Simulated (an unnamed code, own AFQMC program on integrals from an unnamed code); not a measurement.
**Ga− (triplet): quantum Monte Carlo beside coupled cluster, aug-cc-pVDZ**

Aim: compute Ga− (triplet) with auxiliary-field quantum Monte Carlo on the same integrals as coupled cluster, and set the energies side by side.

Computed with the unnamed code, Gaussian basis, and an in-house AFQMC program on its integrals; all values are calculated. Level: aug-cc-pVDZ, frozen cores.

The runs, in order: Full CI; PBE (unrestricted); r2SCAN (unrestricted); PBE0 (unrestricted); CCSD(T) on UHF; B3LYP (unrestricted); wB97M-V (unrestricted); B2PLYP (unrestricted); Full CI; Full CI (quintet); CCSDT(Q) on UHF; CCSD(T) on UHF; CCSD(T) on UHF; PBE (unrestricted); r2SCAN (unrestricted); PBE0 (unrestricted); B3LYP (unrestricted); wB97M-V (unrestricted); B2PLYP (unrestricted); Phaseless AFQMC, CISD trial on UHF; Phaseless AFQMC, single-determinant trial on UHF.

4 further runs of the same task are left out: 4 that didn't finish.

### Step 1. The atom

A free atom, in its lowest state of this spin that the program finds. No spin-orbit coupling is included. The filled d shell of Ga may be among the frozen orbitals whatever the setting's name suggests; the logs give the count.

1 atom, charge -1, spin multiplicity 3.

### Step 2. Full CI

in.yaml reads:

```yaml
crystal:
  periodic: [false, false, false]
  atoms:
    - {symbol: Ga, position_ang: [0.000000, 0.000000, 0.000000]}
basis:
  gaussian: {orbitals: aug-cc-pVDZ}
total_charge: -1
magnetization: {spin_polarized: false, initial_magnetization: 2}
correlation: {method: fci, electrons: outside_noble_gas}
```

On the command line:

```bash
> dft run in.yaml --threads 1 --pin off --events-out ev --progress --plain --max-ram 24576MiB --backend cuda --devices 0, --max-vram 18GiB
```

The log of the run:

```text
Functional definition: HF
  name "HF"
  cite "Fock, Z. Phys. 61, 126 (1930) doi:10.1007/BF01340294"
  parent pbe
  exchange = exact_x
  correlation = 0
333 factors; integrals over basis functions are off by at most 3.5e-8 eV
mean field evaluation 1: about -52329.5751 eV, gradient 9.9e0 eV
mean field evaluation 2: about -52329.9532 eV, gradient 9.5e0 eV
mean field evaluation 4: about -52332.3689 eV, gradient 2.1e0 eV
mean field evaluation 8: about -52332.6399 eV, gradient 2.9e-1 eV
mean field evaluation 16: about -52331.6106 eV, gradient 4.7e0 eV
mean field evaluation 32: about -52332.6420 eV, gradient 4.1e-6 eV
mean field evaluation 64: about -52332.5303 eV, gradient 8.8e-1 eV
mean field evaluation 96: about -52330.6010 eV, gradient 7.6e0 eV
mean field evaluation 128: about -52331.2355 eV, gradient 2.7e0 eV
mean field evaluation 160: about -52332.6411 eV, gradient 2.3e-1 eV
mean field evaluation 192: about -52332.6420 eV, gradient 2.8e-5 eV
mean field -52332.64201589 eV, -1923.1891217451 hartree, gradient 4.7e-6 eV, S^2 2.000000; 11 other end points of the search recorded, 0 dependent functions left out
mean field evaluation 224: about -52332.0100 eV, gradient 3.0e0 eV
mean field evaluation 256: about -52332.7118 eV, gradient 1.1e-4 eV
mean field evaluation 288: about -52331.3773 eV, gradient 6.8e-1 eV
14 core orbitals not correlated: weight in the atoms' cores, before any rotation towards them, 1.000 or more for the frozen orbitals, at most 0.000 for the correlated occupied ones
reference -52332.64201589 eV, -1923.1891217451 hartree; 3, 1 occupied and 19, 21 virtual orbitals, 333 factors
state -52334.26744087 eV, -1923.2488550115 hartree
Total energy: -52334.26744087 eV, -1923.2488550115 hartree
```

Wall time 4.4 s (1 × NVIDIA H100 80GB HBM3 with 1 thread of AMD EPYC 7R13 (Zen 3), shared host); peak host memory 1.6 GiB.

From the report: 6,606 determinants, symmetry B2g.

### Step 3. PBE (unrestricted)

in.yaml reads:

```yaml
crystal:
  periodic: [false, false, false]
  atoms:
    - {symbol: Ga, position_ang: [0.000000, 0.000000, 0.000000]}
basis:
  gaussian: {orbitals: aug-cc-pVDZ}
total_charge: -1
magnetization: {spin_polarized: true, initial_magnetization: 2}
hamiltonian: {xc: {name: PBE}}
output: {orbitals: {seedname: orbitals}}
```

On the command line:

```bash
> dft run in.yaml --threads 1 --pin off --events-out ev --progress --plain --max-ram 8192MiB --backend cpu
```

The log of the run:

```text
Functional definition: PBE
  name "PBE"
  cite "Perdew, Burke & Ernzerhof, Phys. Rev. Lett. 77, 3865 (1996) doi:10.1103/PhysRevLett.77.3865"
  parent pbe
  parameter kappa = 0.804
  parameter beta = 0.06672455060314922
  exchange = pbe_x(kappa = kappa, mu = beta*pi^2/3)
  correlation = pbe_c(beta = beta)
340 factors; their error is unknown
mean field evaluation 1: about -52365.7451 eV, gradient 1.7e1 eV
mean field evaluation 2: about -52364.9839 eV, gradient 1.7e1 eV
mean field evaluation 4: about -52368.3911 eV, gradient 7.0e-1 eV
mean field evaluation 8: about -52368.4009 eV, gradient 4.2e-4 eV
mean field evaluation 16: about -52366.8665 eV, gradient 2.2e0 eV
mean field evaluation 32: about -52366.8749 eV, gradient 2.3e0 eV
mean field -52368.40093493 eV, -1924.5032377814 hartree, gradient 2.1e-5 eV, S^2 2.001609; 1 other end points of the search recorded, 0 dependent functions left out
reference -52368.40096516 eV, -1924.5032388927 hartree; 17, 15 occupied and 19, 21 virtual orbitals, 340 factors
Total energy: -52368.40096516 eV, -1924.5032388927 hartree
```

It took 0.76 s on 1 thread of AMD EPYC 7R13 (Zen 3), shared host; peak memory 1.6 GiB.

From the report: ⟨S²⟩ of the determinant 2.002 (pure triplet: 2.00).

### Step 4. r2SCAN (unrestricted)

Changes to in.yaml since step 3:

```diff
@@ -8,3 +8,2 @@
 magnetization: {spin_polarized: true, initial_magnetization: 2}
-hamiltonian: {xc: {name: PBE}}
-output: {orbitals: {seedname: orbitals}}
+hamiltonian: {xc: {name: r2SCAN}}
```

Same command.

The log of the run, cut to the lines that bear on the results:

```text
Functional definition: r2SCAN
  name "r2SCAN"
  cite "Furness, Kaplan, Ning, Perdew & Sun, J. Phys. Chem. Lett. 11, 8208 (2020) doi:10.1021/acs.jpclett.0c02405"
  cite "Furness, Kaplan, Ning, Perdew & Sun, J. Phys. Chem. Lett. 11, 9248 (2020) doi:10.1021/acs.jpclett.0c03077"
  parent r2scan
[...]
340 factors; their error is unknown
[...]
mean field -52375.84221496 eV, -1924.7766997790 hartree, gradient 1.7e-5 eV, S^2 2.004934; 2 other end points of the search recorded, 0 dependent functions left out
reference -52375.84228452 eV, -1924.7767023353 hartree; 17, 15 occupied and 19, 21 virtual orbitals, 340 factors
Total energy: -52375.84228452 eV, -1924.7767023353 hartree
```

It took 2.8 s on 1 thread of AMD EPYC 7R13 (Zen 3), shared host; peak memory 1.6 GiB.

From the report: ⟨S²⟩ of the determinant 2.005 (pure triplet: 2.00).

### Step 5. PBE0 (unrestricted)

Changes to in.yaml since step 4:

```diff
@@ -8,2 +8,3 @@
 magnetization: {spin_polarized: true, initial_magnetization: 2}
-hamiltonian: {xc: {name: r2SCAN}}
+hamiltonian: {xc: {name: PBE0}}
+output: {orbitals: {seedname: orbitals}}
```

The command is unchanged.

The log of the run, cut to the lines that bear on the results:

```text
Functional definition: PBE0
  name "PBE0"
  cite "Adamo & Barone, J. Chem. Phys. 110, 6158 (1999) doi:10.1063/1.478522"
  cite "Perdew, Burke & Ernzerhof, Phys. Rev. Lett. 77, 3865 (1996) doi:10.1103/PhysRevLett.77.3865"
  parent pbe
[...]
244 factors; integrals over basis functions are off by at most 6.6e-5 eV
[...]
mean field -52369.37361599 eV, -1924.5389831512 hartree, gradient 2.4e-5 eV, S^2 2.002941; 5 other end points of the search recorded, 0 dependent functions left out
reference -52369.37363879 eV, -1924.5389839891 hartree; 17, 15 occupied and 19, 21 virtual orbitals, 244 factors
Total energy: -52369.37363879 eV, -1924.5389839891 hartree
```

It took 1.4 s on 1 thread of AMD EPYC 7R13 (Zen 3), shared host; peak memory 1.6 GiB.

From the report: ⟨S²⟩ of the determinant 2.003 (pure triplet: 2.00).

### Step 6. CCSD(T) on UHF

Changes to in.yaml since step 5:

```diff
@@ -8,3 +8,2 @@
 magnetization: {spin_polarized: true, initial_magnetization: 2}
-hamiltonian: {xc: {name: PBE0}}
-output: {orbitals: {seedname: orbitals}}
+correlation: {method: ccsd_t, electrons: outside_noble_gas, hamiltonian_folder: ham}
```

On the command line:

```bash
> dft run in.yaml --threads 1 --pin off --events-out ev --progress --plain --max-ram 24576MiB --backend cuda --devices 0, --max-vram 18GiB
```

The log of the run, cut to the lines that bear on the results:

```text
Functional definition: HF
  name "HF"
  cite "Fock, Z. Phys. 61, 126 (1930) doi:10.1007/BF01340294"
  parent pbe
[...]
244 factors; integrals over basis functions are off by at most 6.6e-5 eV
[...]
mean field -52332.71175724 eV, -1923.1916846924 hartree, gradient 6.6e-6 eV, S^2 2.013051; 15 other end points of the search recorded, 0 dependent functions left out
determinant -52332.71175724 eV, -1923.1916846924 hartree, with singles and doubles -52334.20985188 eV, -1923.2467386551 hartree
determinant -52331.38277527 eV, -1923.1428455059 hartree, with singles and doubles -52332.64364262 eV, -1923.1891815263 hartree
determinant -52331.34780301 eV, -1923.1415602989 hartree, with singles and doubles -52332.75118514 eV, -1923.1931336411 hartree
determinant -52331.34780297 eV, -1923.1415602978 hartree, with singles and doubles -52332.75118485 eV, -1923.1931336306 hartree
determinant -52330.99784199 eV, -1923.1286994688 hartree, with singles and doubles -52332.48149597 eV, -1923.1832227470 hartree
14 core orbitals not correlated: weight in the atoms' cores, before any rotation towards them, 1.000 or more for the frozen orbitals, at most 0.000 for the correlated occupied ones
reference -52332.71175724 eV, -1923.1916846924 hartree; 3, 1 occupied and 19, 21 virtual orbitals, 244 factors
second order -1.07045344 eV of doubles, -0.00000000 eV of singles
cycle   1  -1.49834452 eV  change   -2.5e-4 eV  update   1.6e-4
[...]
cycle   4  -1.49845391 eV  change   -1.5e-7 eV  update   4.1e-6
perturbative correction -0.04208690 eV, -0.0015466650 hartree
Total energy: -52334.25229805 eV, -1923.2482985229 hartree
```

It took 6 s on 1 × NVIDIA H100 80GB HBM3 with 1 thread of AMD EPYC 7R13 (Zen 3), shared host; peak host memory 1.6 GiB.

From the report: ⟨S²⟩ of the determinant 2.013 (pure triplet: 2.00); correlation -1.5405 eV; T1 0.013; largest double amplitude 0.09.

This run also writes the integrals to the folder ham.

### Step 7. B3LYP (unrestricted)

Changes to in.yaml since step 6:

```diff
@@ -8,2 +8,2 @@
 magnetization: {spin_polarized: true, initial_magnetization: 2}
-correlation: {method: ccsd_t, electrons: outside_noble_gas, hamiltonian_folder: ham}
+hamiltonian: {xc: {name: B3LYP}}
```

On the command line:

```bash
> dft run in.yaml --threads 1 --pin off --events-out ev --progress --plain --max-ram 8192MiB --backend cpu
```

The log of the run, cut to the lines that bear on the results:

```text
Functional definition: B3LYP
  name "B3LYP"
  cite "Stephens, Devlin, Chabalowski & Frisch, J. Phys. Chem. 98, 11623 (1994) doi:10.1021/j100096a001"
  cite "Becke, Phys. Rev. A 38, 3098 (1988) doi:10.1103/PhysRevA.38.3098"
  cite "Lee, Yang & Parr, Phys. Rev. B 37, 785 (1988) doi:10.1103/PhysRevB.37.785"
  cite "Vosko, Wilk & Nusair, Can. J. Phys. 58, 1200 (1980) doi:10.1139/p80-159"
[...]
244 factors; integrals over basis functions are off by at most 6.6e-5 eV
[...]
mean field -52377.75455529 eV, -1924.8469769897 hartree, gradient 1.5e-5 eV, S^2 2.001718; 8 other end points of the search recorded, 0 dependent functions left out
reference -52377.75469231 eV, -1924.8469820252 hartree; 17, 15 occupied and 19, 21 virtual orbitals, 244 factors
Total energy: -52377.75469231 eV, -1924.8469820252 hartree
```

Run time: 2 s. Hardware: 1 thread of AMD EPYC 7R13 (Zen 3), shared host; peak memory 1.6 GiB.

From the report: ⟨S²⟩ of the determinant 2.002 (pure triplet: 2.00).

### Step 8. wB97M-V (unrestricted)

Changes to in.yaml since step 7:

```diff
@@ -8,2 +8,3 @@
 magnetization: {spin_polarized: true, initial_magnetization: 2}
-hamiltonian: {xc: {name: B3LYP}}
+hamiltonian: {xc: {name: wB97M-V}}
+output: {orbitals: {seedname: orbitals}}
```

Same command.

The log of the run, cut to the lines that bear on the results:

```text
Functional definition: wB97M-V
  name "wB97M-V"
  cite "Mardirossian & Head-Gordon, J. Chem. Phys. 144, 214110 (2016) doi:10.1063/1.4952647"
  cite "Becke, J. Chem. Phys. 107, 8554 (1997) doi:10.1063/1.475007"
  cite "Vydrov & Van Voorhis, J. Chem. Phys. 133, 244103 (2010) doi:10.1063/1.3521275"
  # Of w^i u^j: cxij and so on, Table III.
[...]
  gx(w, u) = 1 - cx + cx01*u + cx10*w
  gss(w, u) = css00 + css04*u^4 + css10*w + css20*w^2 + css43*w^4*u^3
  gos(w, u) = cos00 + cos10*w + (cos20 + cos21*u)*w^2 + (cos60 + cos61*u)*w^6
[...]
      + integral(e_c_pw_mod_opposite_spin*gos(b97_w_opposite, b97_u_opposite)) + vv10(b, c)
244 factors; integrals over basis functions are off by at most 6.6e-5 eV
90 factors; integrals over basis functions are off by at most 2.0e-4 eV
[...]
mean field -52373.39196914 eV, -1924.6866549058 hartree, gradient 3.5e-5 eV, S^2 2.004711; 4 other end points of the search recorded, 0 dependent functions left out
reference -52373.39197697 eV, -1924.6866551934 hartree; 17, 15 occupied and 19, 21 virtual orbitals, 244 factors
Total energy: -52373.39197697 eV, -1924.6866551934 hartree
```

Wall time 2.8 s (1 thread of AMD EPYC 7R13 (Zen 3), shared host); peak memory 1.6 GiB.

From the report: ⟨S²⟩ of the determinant 2.005 (pure triplet: 2.00).

### Step 9. B2PLYP (unrestricted)

Changes to in.yaml since step 8:

```diff
@@ -8,3 +8,3 @@
 magnetization: {spin_polarized: true, initial_magnetization: 2}
-hamiltonian: {xc: {name: wB97M-V}}
-output: {orbitals: {seedname: orbitals}}
+hamiltonian: {xc: {name: B2PLYP}}
+correlation: {electrons: outside_noble_gas}
```

The command is unchanged.

The log of the run, cut to the lines that bear on the results:

```text
Functional definition: B2PLYP
  name "B2PLYP"
  cite "Grimme, J. Chem. Phys. 124, 034108 (2006) doi:10.1063/1.2148954"
  cite "Becke, Phys. Rev. A 38, 3098 (1988) doi:10.1103/PhysRevA.38.3098"
  cite "Lee, Yang & Parr, Phys. Rev. B 37, 785 (1988) doi:10.1103/PhysRevB.37.785"
[...]
244 factors; integrals over basis functions are off by at most 6.6e-5 eV
[...]
mean field -52364.50372857 eV, -1924.3600180896 hartree, gradient 6.7e-6 eV, S^2 2.004322; 6 other end points of the search recorded, 0 dependent functions left out
14 core orbitals not correlated: weight in the atoms' cores, before any rotation towards them, 1.000 or more for the frozen orbitals, at most 0.000 for the correlated occupied ones
reference -52364.50381380 eV, -1924.3600212215 hartree; 3, 1 occupied and 19, 21 virtual orbitals, 244 factors
second order -1.41151100 eV of doubles, -0.00000000 eV of singles
Total energy: -52364.88492176 eV, -1924.3740266810 hartree
```

It took 1.6 s on 1 thread of AMD EPYC 7R13 (Zen 3), shared host; peak memory 1.6 GiB.

From the report: ⟨S²⟩ of the determinant 2.004 (pure triplet: 2.00).

### Step 10. Full CI

in.yaml reads:

```yaml
hamiltonian:
  integrals:
    folder: ../ham
correlation: {method: fci}
```

On the command line:

```bash
> dft run in.yaml --threads 1 --pin off --events-out ev --progress --plain --max-ram 24576MiB --backend cuda --devices 0, --max-vram 18GiB
```

The log of the run:

```text
Functional definition: HF
  name "HF"
  cite "Fock, Z. Phys. 61, 126 (1930) doi:10.1007/BF01340294"
  parent pbe
  exchange = exact_x
  correlation = 0
reference -52332.71175724 eV, -1923.1916846924 hartree; 3, 1 occupied and 19, 21 virtual orbitals, 244 factors
state -52334.27139992 eV, -1923.2490005040 hartree
Total energy: -52334.27139992 eV, -1923.2490005040 hartree
```

Run time: 7.5 s. Hardware: 1 × NVIDIA H100 80GB HBM3 with 1 thread of AMD EPYC 7R13 (Zen 3), shared host; peak host memory 1.6 GiB.

From the report: 4,224 determinants.

### Step 11. Full CI (quintet)

in.yaml reads:

```yaml
crystal:
  periodic: [false, false, false]
  atoms:
    - {symbol: Ga, position_ang: [0.000000, 0.000000, 0.000000]}
basis:
  gaussian: {orbitals: aug-cc-pVDZ}
total_charge: -1
magnetization: {spin_polarized: false, initial_magnetization: 4}
correlation: {method: fci, electrons: outside_noble_gas}
```

Same command.

The log of the run, cut to the lines that bear on the results:

```text
Functional definition: HF
  name "HF"
  cite "Fock, Z. Phys. 61, 126 (1930) doi:10.1007/BF01340294"
  parent pbe
[...]
333 factors; integrals over basis functions are off by at most 3.5e-8 eV
[...]
mean field -52330.42070421 eV, -1923.1074900465 hartree, gradient 8.4e-7 eV, S^2 6.000000; 2 other end points of the search recorded, 0 dependent functions left out
14 core orbitals not correlated: weight in the atoms' cores, before any rotation towards them, 1.000 or more for the frozen orbitals, at most 0.000 for the correlated occupied ones
reference -52330.42070421 eV, -1923.1074900465 hartree; 4, 0 occupied and 18, 22 virtual orbitals, 333 factors
state -52331.05622492 eV, -1923.1308450018 hartree
Total energy: -52331.05622492 eV, -1923.1308450018 hartree
```

Wall time 6 s (1 × NVIDIA H100 80GB HBM3 with 1 thread of AMD EPYC 7R13 (Zen 3), shared host); peak host memory 1.6 GiB.

From the report: 969 determinants, symmetry Au.

### Step 12. CCSDT(Q) on UHF

in.yaml reads:

```yaml
crystal:
  periodic: [false, false, false]
  atoms:
    - {symbol: Ga, position_ang: [0.000000, 0.000000, 0.000000]}
basis:
  gaussian: {orbitals: aug-cc-pVDZ}
total_charge: -1
magnetization: {spin_polarized: true, initial_magnetization: 2}
correlation: {method: ccsdt_q, electrons: outside_noble_gas}
```

Launched as before.

The log of the run, cut to the lines that bear on the results:

```text
Functional definition: HF
  name "HF"
  cite "Fock, Z. Phys. 61, 126 (1930) doi:10.1007/BF01340294"
  parent pbe
[...]
333 factors; integrals over basis functions are off by at most 3.5e-8 eV
[...]
mean field -52332.71175726 eV, -1923.1916846934 hartree, gradient 1.9e-6 eV, S^2 2.013051; 13 other end points of the search recorded, 0 dependent functions left out
determinant -52332.71175726 eV, -1923.1916846934 hartree, with singles and doubles -52334.20985387 eV, -1923.2467387283 hartree
determinant -52331.38278954 eV, -1923.1428460302 hartree, with singles and doubles -52332.64366105 eV, -1923.1891822036 hartree
determinant -52331.34782144 eV, -1923.1415609764 hartree, with singles and doubles -52332.75119290 eV, -1923.1931339263 hartree
determinant -52331.34782141 eV, -1923.1415609751 hartree, with singles and doubles -52332.75119378 eV, -1923.1931339585 hartree
determinant -52330.99788410 eV, -1923.1287010164 hartree, with singles and doubles -52332.48167153 eV, -1923.1832291987 hartree
14 core orbitals not correlated: weight in the atoms' cores, before any rotation towards them, 1.000 or more for the frozen orbitals, at most 0.000 for the correlated occupied ones
reference -52332.71175726 eV, -1923.1916846934 hartree; 3, 1 occupied and 19, 21 virtual orbitals, 333 factors
second order -1.07045551 eV of doubles, -0.00000000 eV of singles
cycle   1  -1.36258313 eV  change   -2.9e-1 eV  update   6.6e-2
[...]
cycle  13  -1.55738809 eV  change    2.6e-7 eV  update   3.9e-7
perturbative correction -0.00163853 eV, -0.0000602147 hartree
Total energy: -52334.27078388 eV, -1923.2489778647 hartree
```

Run time: 5.5 s. Hardware: 1 × NVIDIA H100 80GB HBM3 with 1 thread of AMD EPYC 7R13 (Zen 3), shared host; peak host memory 1.6 GiB.

From the report: ⟨S²⟩ of the determinant 2.013 (pure triplet: 2.00); correlation -1.5590 eV; T1 0.014; largest double amplitude 0.10.

### Step 13. CCSD(T) on UHF

in.yaml reads:

```yaml
crystal:
  periodic: [false, false, false]
  atoms:
    - {symbol: Ga, position_ang: [0.000000, 0.000000, 0.000000]}
basis:
  gaussian: {orbitals: "def2-TZVPPD.json"}
total_charge: -1
magnetization: {spin_polarized: true, initial_magnetization: 2}
correlation: {method: ccsd_t, electrons: outside_noble_gas}
```

The command is unchanged.

The log of the run, cut to the lines that bear on the results:

```text
Functional definition: HF
  name "HF"
  cite "Fock, Z. Phys. 61, 126 (1930) doi:10.1007/BF01340294"
  parent pbe
[...]
339 factors; integrals over basis functions are off by at most 1.4e-4 eV
[...]
mean field -52333.16869263 eV, -1923.2084767583 hartree, gradient 7.6e-7 eV, S^2 2.016347; 12 other end points of the search recorded, 0 dependent functions left out
determinant -52333.16869263 eV, -1923.2084767583 hartree, with singles and doubles -52334.79794162 eV, -1923.2683505542 hartree
determinant -52331.79091766 eV, -1923.1578444620 hartree, with singles and doubles -52333.30322252 eV, -1923.2134206407 hartree
determinant -52330.28405007 eV, -1923.1024680997 hartree, with singles and doubles -52331.70809910 eV, -1923.1548009361 hartree
determinant -52330.25656534 eV, -1923.1014580542 hartree, with singles and doubles -52331.73072917 eV, -1923.1556325759 hartree
14 core orbitals not correlated: weight in the atoms' cores, before any rotation towards them, 1.000 or more for the frozen orbitals, at most 0.000 for the correlated occupied ones
reference -52333.16869263 eV, -1923.2084767583 hartree; 3, 1 occupied and 37, 39 virtual orbitals, 339 factors
second order -1.21025324 eV of doubles, -0.00000000 eV of singles
cycle   1  -1.58886222 eV  change   -8.0e-2 eV  update   1.5e-2
[...]
cycle   8  -1.59315634 eV  change   -6.3e-7 eV  update   1.4e-6
perturbative correction -0.05354516 eV, -0.0019677482 hartree
Total energy: -52334.81539413 eV, -1923.2689919221 hartree
```

Run time: 2.8 s. Hardware: 1 × NVIDIA H100 80GB HBM3 with 1 thread of AMD EPYC 7R13 (Zen 3), shared host; peak host memory 1.6 GiB.

From the report: ⟨S²⟩ of the determinant 2.016 (pure triplet: 2.00); correlation -1.6467 eV; T1 0.014; largest double amplitude 0.09.

(Part 1 of 2 ends here.)
